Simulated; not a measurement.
# MoSiH₂+ (doublet): PBE, r2SCAN, PBE0, B3LYP, r2SCAN0, wB97M-V, B2PLYP over vertical gaps between states and displaced geometries, def2-SVP

Aim: run MoSiH₂+ (doublet) with these functionals over vertical gaps between states and displaced geometries, and hold them against the top wave-function level at the same points.

The runs use an electronic-structure code, Gaussian basis; def2-SVP, all electrons in the functionals, frozen cores in the correlation of double hybrids and RPA.

The runs, in order: PBE, r2SCAN, PBE0, B3LYP, r2SCAN0, wB97M-V, B2PLYP, at charge 1, doublet; charge 1, quartet; displaced geometry v1; displaced geometry v2 (not every functional at every point).

9 further runs of the same task are left out: 3 that didn't finish, 6 set aside as unsound or not needed. Runs told in other sessions of the task aren't counted.

## (1) The geometry

The geometry is a PBE0/def2-TZVP stationary point (not a proven minimum). No spin-orbit coupling is included. Elements past krypton take def2 core potentials.

4 atoms, charge 1, spin multiplicity 2.

Atoms are counted from 1 here; the program's logs count them from 0.

Bond lengths: Mo1–Si2 2.171 Å, Mo1–H3 1.771 Å, Si2–H3 1.684 Å, Si2–H4 1.486 Å. Angles: Si2–Mo1–H3 49.3°, Mo1–Si2–H3 52.9°, Mo1–Si2–H4 164.4°, H3–Si2–H4 111.5°, Mo1–H3–Si2 77.8°.

No dispersion term is added; wB97M-V holds VV10 nonlocal correlation. B3LYP takes the VWN-RPA correlation.

The geometry shown and the zero of energy belong to the point charge 1, doublet. The yardstick, UCCSD(T), and other wave-function levels (R restricted, U unrestricted, valence and pair active spaces) come from earlier runs.

## (2) PBE, charge 1, doublet

File in.yaml:

```yaml
crystal:
  periodic: [false, false, false]
  atoms:
    - {symbol: Mo, position_ang: [0.000591, 0.003722, 0.521910]}
    - {symbol: Si, position_ang: [-0.002681, -0.069719, -1.647598]}
    - {symbol: H, position_ang: [-0.007615, 1.307142, -0.677483]}
    - {symbol: H, position_ang: [0.026028, 0.281238, -3.091002]}
basis:
  gaussian: {orbitals: def2-SVP}
total_charge: 1
magnetization: {spin_polarized: true, initial_magnetization: 1}
hamiltonian: {xc: {name: PBE}}
output: {orbitals: {seedname: orbitals}}
```

Command:

```console
$ dft run in.yaml --threads 1 --pin off --events-out ev --progress --plain --max-ram 2393MiB
```

The log of the run, shortened:

```text
Functional definition: PBE
  name "PBE"
  cite "Perdew, Burke & Ernzerhof, Phys. Rev. Lett. 77, 3865 (1996) doi:10.1103/PhysRevLett.77.3865"
  parent pbe
[...]
615 factors; their error is unknown
[...]
mean field -9748.69289274 eV, -358.2578559068 hartree, gradient 4.9e-6 eV, S^2 1.653405; 10 other end points of the search recorded, 0 dependent functions left out
reference -9748.69293311 eV, -358.2578573903 hartree; 15, 14 occupied and 44, 45 virtual orbitals, 615 factors
Total energy: -9748.69293311 eV, -358.2578573903 hartree
```

It took 8 s on 1 thread of Intel Xeon 6975P-C, shared host.

From the report: ⟨S²⟩ of the determinant 1.653 (pure doublet: 0.75). The determinant of PBE (⟨S²⟩ 1.65) is far from a pure spin state, so its energy mixes those of several spin states; that is harmless only where they are near-degenerate.

## (3) PBE, charge 1, quartet

in.yaml, as its differences from that of step 2:

```diff
@@ -10,3 +10,3 @@
 total_charge: 1
-magnetization: {spin_polarized: true, initial_magnetization: 1}
+magnetization: {spin_polarized: true, initial_magnetization: 3}
 hamiltonian: {xc: {name: PBE}}
```

The command is unchanged.

The log of the run, shortened:

```text
Functional definition: PBE
  name "PBE"
  cite "Perdew, Burke & Ernzerhof, Phys. Rev. Lett. 77, 3865 (1996) doi:10.1103/PhysRevLett.77.3865"
  parent pbe
[...]
615 factors; their error is unknown
[...]
mean field -9749.27861916 eV, -358.2793809558 hartree, gradient 3.6e-5 eV, S^2 3.859725; 3 other end points of the search recorded, 0 dependent functions left out
reference -9749.27866106 eV, -358.2793824956 hartree; 16, 13 occupied and 43, 46 virtual orbitals, 615 factors
Total energy: -9749.27866106 eV, -358.2793824956 hartree
```

Wall time 1.6 s (1 thread of Intel Xeon 6975P-C, shared host).

From the report: ⟨S²⟩ of the determinant 3.860 (pure quartet: 3.75).

From charge 1, doublet: -56.5 kJ/mol.

## (4) PBE, displaced geometry v1

File in.yaml:

```yaml
crystal:
  periodic: [false, false, false]
  atoms:
    - {symbol: Mo, position_ang: [0.000845, 0.007131, 0.525017]}
    - {symbol: Si, position_ang: [-0.003260, -0.082453, -1.655644]}
    - {symbol: H, position_ang: [0.039770, 1.353718, -0.728143]}
    - {symbol: H, position_ang: [-0.029364, 0.265000, -3.111859]}
basis:
  gaussian: {orbitals: def2-SVP}
total_charge: 1
magnetization: {spin_polarized: true, initial_magnetization: 1}
hamiltonian: {xc: {name: PBE}}
output: {orbitals: {seedname: orbitals}}
```

The command is unchanged.

The log of the run, shortened:

```text
Functional definition: PBE
  name "PBE"
  cite "Perdew, Burke & Ernzerhof, Phys. Rev. Lett. 77, 3865 (1996) doi:10.1103/PhysRevLett.77.3865"
  parent pbe
[...]
615 factors; their error is unknown
[...]
mean field -9748.68299366 eV, -358.2574921224 hartree, gradient 4.8e-6 eV, S^2 1.658235; 10 other end points of the search recorded, 0 dependent functions left out
reference -9748.68303404 eV, -358.2574936061 hartree; 15, 14 occupied and 44, 45 virtual orbitals, 615 factors
Total energy: -9748.68303404 eV, -358.2574936061 hartree
```

It took 8.5 s on 1 thread of Intel Xeon 6975P-C, shared host.

From the report: ⟨S²⟩ of the determinant 1.658 (pure doublet: 0.75). The determinant of PBE (⟨S²⟩ 1.66) is far from a pure spin state, so its energy mixes those of several spin states; that is harmless only where they are near-degenerate.

From charge 1, doublet: +1.0 kJ/mol.

## (5) PBE, displaced geometry v2

File in.yaml:

```yaml
crystal:
  periodic: [false, false, false]
  atoms:
    - {symbol: Mo, position_ang: [0.038077, 0.002683, 0.519126]}
    - {symbol: Si, position_ang: [-0.130069, -0.062384, -1.638788]}
    - {symbol: H, position_ang: [-0.058383, 1.282053, -0.676853]}
    - {symbol: H, position_ang: [0.058369, 0.200879, -3.072158]}
basis:
  gaussian: {orbitals: def2-SVP}
total_charge: 1
magnetization: {spin_polarized: true, initial_magnetization: 1}
hamiltonian: {xc: {name: PBE}}
output: {orbitals: {seedname: orbitals}}
```

Launched as before.

The log of the run, shortened:

```text
Functional definition: PBE
  name "PBE"
  cite "Perdew, Burke & Ernzerhof, Phys. Rev. Lett. 77, 3865 (1996) doi:10.1103/PhysRevLett.77.3865"
  parent pbe
[...]
615 factors; their error is unknown
[...]
mean field -9748.64573306 eV, -358.2561228204 hartree, gradient 4.3e-6 eV, S^2 1.665464; 10 other end points of the search recorded, 0 dependent functions left out
reference -9748.64577347 eV, -358.2561243056 hartree; 15, 14 occupied and 44, 45 virtual orbitals, 615 factors
Total energy: -9748.64577347 eV, -358.2561243056 hartree
```

It took 8.5 s on 1 thread of Intel Xeon 6975P-C, shared host.

From the report: ⟨S²⟩ of the determinant 1.665 (pure doublet: 0.75). The determinant of PBE (⟨S²⟩ 1.67) is far from a pure spin state, so its energy mixes those of several spin states; that is harmless only where they are near-degenerate.

From charge 1, doublet: +4.6 kJ/mol.

## (6) r2SCAN, charge 1, doublet

File in.yaml:

```yaml
crystal:
  periodic: [false, false, false]
  atoms:
    - {symbol: Mo, position_ang: [0.000591, 0.003722, 0.521910]}
    - {symbol: Si, position_ang: [-0.002681, -0.069719, -1.647598]}
    - {symbol: H, position_ang: [-0.007615, 1.307142, -0.677483]}
    - {symbol: H, position_ang: [0.026028, 0.281238, -3.091002]}
basis:
  gaussian: {orbitals: def2-SVP}
total_charge: 1
magnetization: {spin_polarized: true, initial_magnetization: 1}
hamiltonian: {xc: {name: r2SCAN}}
```

Launched as before.

The log of the run, shortened:

```text
Functional definition: r2SCAN
  name "r2SCAN"
  cite "Furness, Kaplan, Ning, Perdew & Sun, J. Phys. Chem. Lett. 11, 8208 (2020) doi:10.1021/acs.jpclett.0c02405"
  cite "Furness, Kaplan, Ning, Perdew & Sun, J. Phys. Chem. Lett. 11, 9248 (2020) doi:10.1021/acs.jpclett.0c03077"
  parent r2scan
[...]
615 factors; their error is unknown
[...]
mean field -9752.28569156 eV, -358.3898888280 hartree, gradient 9.6e-6 eV, S^2 1.716810; 9 other end points of the search recorded, 0 dependent functions left out
reference -9752.28570497 eV, -358.3898893208 hartree; 15, 14 occupied and 44, 45 virtual orbitals, 615 factors
Total energy: -9752.28570497 eV, -358.3898893208 hartree
```

Wall time 18 s (1 thread of Intel Xeon 6975P-C, shared host).

From the report: ⟨S²⟩ of the determinant 1.717 (pure doublet: 0.75). The determinant of r2SCAN (⟨S²⟩ 1.72) is far from a pure spin state, so its energy mixes those of several spin states; that is harmless only where they are near-degenerate.

## (7) r2SCAN, charge 1, quartet

in.yaml, as its differences from that of step 6:

```diff
@@ -10,3 +10,3 @@
 total_charge: 1
-magnetization: {spin_polarized: true, initial_magnetization: 1}
+magnetization: {spin_polarized: true, initial_magnetization: 3}
 hamiltonian: {xc: {name: r2SCAN}}
```

Same command.

The log of the run, shortened:

```text
Functional definition: r2SCAN
  name "r2SCAN"
  cite "Furness, Kaplan, Ning, Perdew & Sun, J. Phys. Chem. Lett. 11, 8208 (2020) doi:10.1021/acs.jpclett.0c02405"
  cite "Furness, Kaplan, Ning, Perdew & Sun, J. Phys. Chem. Lett. 11, 9248 (2020) doi:10.1021/acs.jpclett.0c03077"
  parent r2scan
[...]
615 factors; their error is unknown
[...]
mean field -9753.03779180 eV, -358.4175280022 hartree, gradient 4.5e-5 eV, S^2 4.006507; 0 other end points of the search recorded, 0 dependent functions left out
reference -9753.03780447 eV, -358.4175284678 hartree; 16, 13 occupied and 43, 46 virtual orbitals, 615 factors
Total energy: -9753.03780447 eV, -358.4175284678 hartree
```

Run time: 2.4 s. Hardware: 1 thread of Intel Xeon 6975P-C, shared host.

From the report: ⟨S²⟩ of the determinant 4.007 (pure quartet: 3.75).

From charge 1, doublet: -72.6 kJ/mol.

## (8) r2SCAN, displaced geometry v1

File in.yaml:

```yaml
crystal:
  periodic: [false, false, false]
  atoms:
    - {symbol: Mo, position_ang: [0.000845, 0.007131, 0.525017]}
    - {symbol: Si, position_ang: [-0.003260, -0.082453, -1.655644]}
    - {symbol: H, position_ang: [0.039770, 1.353718, -0.728143]}
    - {symbol: H, position_ang: [-0.029364, 0.265000, -3.111859]}
basis:
  gaussian: {orbitals: def2-SVP}
total_charge: 1
magnetization: {spin_polarized: true, initial_magnetization: 1}
hamiltonian: {xc: {name: r2SCAN}}
```

Same command.

The log of the run, shortened:

```text
Functional definition: r2SCAN
  name "r2SCAN"
  cite "Furness, Kaplan, Ning, Perdew & Sun, J. Phys. Chem. Lett. 11, 8208 (2020) doi:10.1021/acs.jpclett.0c02405"
  cite "Furness, Kaplan, Ning, Perdew & Sun, J. Phys. Chem. Lett. 11, 9248 (2020) doi:10.1021/acs.jpclett.0c03077"
  parent r2scan
[...]
615 factors; their error is unknown
[...]
mean field -9752.26459710 eV, -358.3891136212 hartree, gradient 4.0e-6 eV, S^2 1.726421; 9 other end points of the search recorded, 0 dependent functions left out
reference -9752.26461049 eV, -358.3891141133 hartree; 15, 14 occupied and 44, 45 virtual orbitals, 615 factors
Total energy: -9752.26461049 eV, -358.3891141133 hartree
```

It took 17 s on 1 thread of Intel Xeon 6975P-C, shared host.

From the report: ⟨S²⟩ of the determinant 1.726 (pure doublet: 0.75). The determinant of r2SCAN (⟨S²⟩ 1.73) is far from a pure spin state, so its energy mixes those of several spin states; that is harmless only where they are near-degenerate.

From charge 1, doublet: +2.0 kJ/mol.

## (9) r2SCAN, displaced geometry v2

File in.yaml:

```yaml
crystal:
  periodic: [false, false, false]
  atoms:
    - {symbol: Mo, position_ang: [0.038077, 0.002683, 0.519126]}
    - {symbol: Si, position_ang: [-0.130069, -0.062384, -1.638788]}
    - {symbol: H, position_ang: [-0.058383, 1.282053, -0.676853]}
    - {symbol: H, position_ang: [0.058369, 0.200879, -3.072158]}
basis:
  gaussian: {orbitals: def2-SVP}
total_charge: 1
magnetization: {spin_polarized: true, initial_magnetization: 1}
hamiltonian: {xc: {name: r2SCAN}}
output: {forces: true}
```

The command is unchanged.

The log of the run:

```text
Functional definition: r2SCAN
  name "r2SCAN"
  cite "Furness, Kaplan, Ning, Perdew & Sun, J. Phys. Chem. Lett. 11, 8208 (2020) doi:10.1021/acs.jpclett.0c02405"
  cite "Furness, Kaplan, Ning, Perdew & Sun, J. Phys. Chem. Lett. 11, 9248 (2020) doi:10.1021/acs.jpclett.0c03077"
  parent r2scan
  parameter k0 = 0.174
  parameter k1 = 0.065
  parameter a1 = 4.9479
  exchange = r2scan_x(k0 = k0, k1 = k1, a1 = a1)
  correlation = r2scan_c
615 factors; their error is unknown
mean field evaluation 1: about -9738.6658 eV, gradient 4.5e1 eV
mean field evaluation 2: about -9618.1817 eV, gradient 1.1e2 eV
mean field evaluation 4: about -9749.4466 eV, gradient 2.1e1 eV
mean field evaluation 8: about -9752.1990 eV, gradient 4.7e-1 eV
mean field evaluation 16: about -9752.2570 eV, gradient 7.0e-2 eV
mean field evaluation 32: about -9752.2434 eV, gradient 2.6e-1 eV
mean field evaluation 64: about -9752.2481 eV, gradient 7.1e-2 eV
mean field evaluation 96: about -9752.2408 eV, gradient 4.8e-8 eV
mean field -9752.25094398 eV, -358.3886118781 hartree, gradient 1.9e-7 eV, S^2 1.727108; 9 other end points of the search recorded, 0 dependent functions left out
the calculation of the forces begins
reference -9752.25095736 eV, -358.3886123700 hartree; 15, 14 occupied and 44, 45 virtual orbitals, 615 factors
Total energy: -9752.25095736 eV, -358.3886123700 hartree
Atom 0 at     0.038077     0.002683     0.519126 Å, force    -0.078563    -0.066863     0.527081 eV/Å
Atom 1 at    -0.130069    -0.062384    -1.638788 Å, force     0.121094    -0.445738    -0.201544 eV/Å
Atom 2 at    -0.058383     1.282053    -0.676853 Å, force     0.054441     0.366583     0.046663 eV/Å
Atom 3 at     0.058369     0.200879    -3.072158 Å, force    -0.096973     0.146019    -0.372200 eV/Å
Dipole moment:     0.028796    -0.044257     0.059957 e Å
```

Run time: 26 s. Hardware: 1 thread of Intel Xeon 6975P-C, shared host.

From the report: ⟨S²⟩ of the determinant 1.727 (pure doublet: 0.75). The determinant of r2SCAN (⟨S²⟩ 1.73) is far from a pure spin state, so its energy mixes those of several spin states; that is harmless only where they are near-degenerate.

From charge 1, doublet: +3.4 kJ/mol.

## (10) PBE0, charge 1, doublet

File in.yaml:

```yaml
crystal:
  periodic: [false, false, false]
  atoms:
    - {symbol: Mo, position_ang: [0.000591, 0.003722, 0.521910]}
    - {symbol: Si, position_ang: [-0.002681, -0.069719, -1.647598]}
    - {symbol: H, position_ang: [-0.007615, 1.307142, -0.677483]}
    - {symbol: H, position_ang: [0.026028, 0.281238, -3.091002]}
basis:
  gaussian: {orbitals: def2-SVP}
total_charge: 1
magnetization: {spin_polarized: true, initial_magnetization: 1}
hamiltonian: {xc: {name: PBE0}}
output: {orbitals: {seedname: orbitals}}
```

Same command.

The log of the run, shortened:

```text
Functional definition: PBE0
  name "PBE0"
  cite "Adamo & Barone, J. Chem. Phys. 110, 6158 (1999) doi:10.1063/1.478522"
  cite "Perdew, Burke & Ernzerhof, Phys. Rev. Lett. 77, 3865 (1996) doi:10.1103/PhysRevLett.77.3865"
  parent pbe
[...]
598 factors; integrals over basis functions are off by at most 1.2e-3 eV
[...]
mean field -9748.42677313 eV, -358.2480761917 hartree, gradient 5.4e-6 eV, S^2 1.702079; 8 other end points of the search recorded, 0 dependent functions left out
reference -9748.42680191 eV, -358.2480772491 hartree; 15, 14 occupied and 44, 45 virtual orbitals, 598 factors
Total energy: -9748.42680191 eV, -358.2480772491 hartree
```

It took 8.5 s on 1 thread of Intel Xeon 6975P-C, shared host.

From the report: ⟨S²⟩ of the determinant 1.702 (pure doublet: 0.75). The determinant of PBE0 (⟨S²⟩ 1.70) is far from a pure spin state, so its energy mixes those of several spin states; that is harmless only where they are near-degenerate.

## (11) PBE0, charge 1, quartet

in.yaml, as its differences from that of step 10:

```diff
@@ -10,3 +10,3 @@
 total_charge: 1
-magnetization: {spin_polarized: true, initial_magnetization: 1}
+magnetization: {spin_polarized: true, initial_magnetization: 3}
 hamiltonian: {xc: {name: PBE0}}
```

Launched as before.

The log of the run, shortened:

```text
Functional definition: PBE0
  name "PBE0"
  cite "Adamo & Barone, J. Chem. Phys. 110, 6158 (1999) doi:10.1063/1.478522"
  cite "Perdew, Burke & Ernzerhof, Phys. Rev. Lett. 77, 3865 (1996) doi:10.1103/PhysRevLett.77.3865"
  parent pbe
[...]
598 factors; integrals over basis functions are off by at most 1.2e-3 eV
[...]
mean field -9749.13432729 eV, -358.2740783274 hartree, gradient 1.5e-5 eV, S^2 3.993579; 4 other end points of the search recorded, 0 dependent functions left out
reference -9749.13435636 eV, -358.2740793955 hartree; 16, 13 occupied and 43, 46 virtual orbitals, 598 factors
Total energy: -9749.13435636 eV, -358.2740793955 hartree
```

It took 2.4 s on 1 thread of Intel Xeon 6975P-C, shared host.

From the report: ⟨S²⟩ of the determinant 3.994 (pure quartet: 3.75).

From charge 1, doublet: -68.3 kJ/mol.

## (12) PBE0, displaced geometry v1

File in.yaml:

```yaml
crystal:
  periodic: [false, false, false]
  atoms:
    - {symbol: Mo, position_ang: [0.000845, 0.007131, 0.525017]}
    - {symbol: Si, position_ang: [-0.003260, -0.082453, -1.655644]}
    - {symbol: H, position_ang: [0.039770, 1.353718, -0.728143]}
    - {symbol: H, position_ang: [-0.029364, 0.265000, -3.111859]}
basis:
  gaussian: {orbitals: def2-SVP}
total_charge: 1
magnetization: {spin_polarized: true, initial_magnetization: 1}
hamiltonian: {xc: {name: PBE0}}
output: {orbitals: {seedname: orbitals}}
```

Same command.

The log of the run, shortened:

```text
Functional definition: PBE0
  name "PBE0"
  cite "Adamo & Barone, J. Chem. Phys. 110, 6158 (1999) doi:10.1063/1.478522"
  cite "Perdew, Burke & Ernzerhof, Phys. Rev. Lett. 77, 3865 (1996) doi:10.1103/PhysRevLett.77.3865"
  parent pbe
[...]
599 factors; integrals over basis functions are off by at most 1.2e-3 eV
[...]
mean field -9748.40834881 eV, -358.2473991102 hartree, gradient 3.4e-6 eV, S^2 1.711418; 8 other end points of the search recorded, 0 dependent functions left out
reference -9748.40837761 eV, -358.2474001686 hartree; 15, 14 occupied and 44, 45 virtual orbitals, 599 factors
Total energy: -9748.40837761 eV, -358.2474001686 hartree
```

Wall time 9 s (1 thread of Intel Xeon 6975P-C, shared host).

From the report: ⟨S²⟩ of the determinant 1.711 (pure doublet: 0.75). The determinant of PBE0 (⟨S²⟩ 1.71) is far from a pure spin state, so its energy mixes those of several spin states; that is harmless only where they are near-degenerate.

From charge 1, doublet: +1.8 kJ/mol.

## (13) PBE0, displaced geometry v2

File in.yaml:

```yaml
crystal:
  periodic: [false, false, false]
  atoms:
    - {symbol: Mo, position_ang: [0.038077, 0.002683, 0.519126]}
    - {symbol: Si, position_ang: [-0.130069, -0.062384, -1.638788]}
    - {symbol: H, position_ang: [-0.058383, 1.282053, -0.676853]}
    - {symbol: H, position_ang: [0.058369, 0.200879, -3.072158]}
basis:
  gaussian: {orbitals: def2-SVP}
total_charge: 1
magnetization: {spin_polarized: true, initial_magnetization: 1}
hamiltonian: {xc: {name: PBE0}}
output: {forces: true, orbitals: {seedname: orbitals}}
```

Launched as before.

The log of the run:

```text
Functional definition: PBE0
  name "PBE0"
  cite "Adamo & Barone, J. Chem. Phys. 110, 6158 (1999) doi:10.1063/1.478522"
  cite "Perdew, Burke & Ernzerhof, Phys. Rev. Lett. 77, 3865 (1996) doi:10.1103/PhysRevLett.77.3865"
  parent pbe
  parameter a = 0.25
  parameter kappa = 0.804
  parameter beta = 0.06672455060314922
  exchange = (1 - a)*pbe_x(kappa = kappa, mu = beta*pi^2/3) + a*exact_x
  correlation = pbe_c(beta = beta)
597 factors; integrals over basis functions are off by at most 1.2e-3 eV
mean field evaluation 1: about -9738.0675 eV, gradient 4.0e1 eV
mean field evaluation 2: about -9646.6439 eV, gradient 1.0e2 eV
mean field evaluation 4: about -9747.4609 eV, gradient 7.8e0 eV
mean field evaluation 8: about -9748.1215 eV, gradient 1.1e0 eV
mean field evaluation 16: about -9748.2712 eV, gradient 1.7e-1 eV
mean field evaluation 32: about -9748.3902 eV, gradient 4.4e-3 eV
mean field evaluation 64: about -9748.2249 eV, gradient 1.2e0 eV
mean field -9748.39021294 eV, -358.2467326292 hartree, gradient 4.7e-6 eV, S^2 1.718539; 8 other end points of the search recorded, 0 dependent functions left out
the calculation of the forces begins
reference -9748.39024172 eV, -358.2467336869 hartree; 15, 14 occupied and 44, 45 virtual orbitals, 597 factors
Total energy: -9748.39024172 eV, -358.2467336869 hartree
Atom 0 at     0.038077     0.002683     0.519126 Å, force    -0.086366    -0.107205     0.464672 eV/Å
Atom 1 at    -0.130069    -0.062384    -1.638788 Å, force     0.128393    -0.453320    -0.057808 eV/Å
Atom 2 at    -0.058383     1.282053    -0.676853 Å, force     0.053570     0.397111    -0.006197 eV/Å
Atom 3 at     0.058369     0.200879    -3.072158 Å, force    -0.095597     0.163414    -0.400667 eV/Å
Dipole moment:     0.029768    -0.046595     0.065113 e Å
```

Wall time 11 s (1 thread of Intel Xeon 6975P-C, shared host).

From the report: ⟨S²⟩ of the determinant 1.719 (pure doublet: 0.75). The determinant of PBE0 (⟨S²⟩ 1.72) is far from a pure spin state, so its energy mixes those of several spin states; that is harmless only where they are near-degenerate.

From charge 1, doublet: +3.5 kJ/mol.

(Continued in part 2 of 3.)
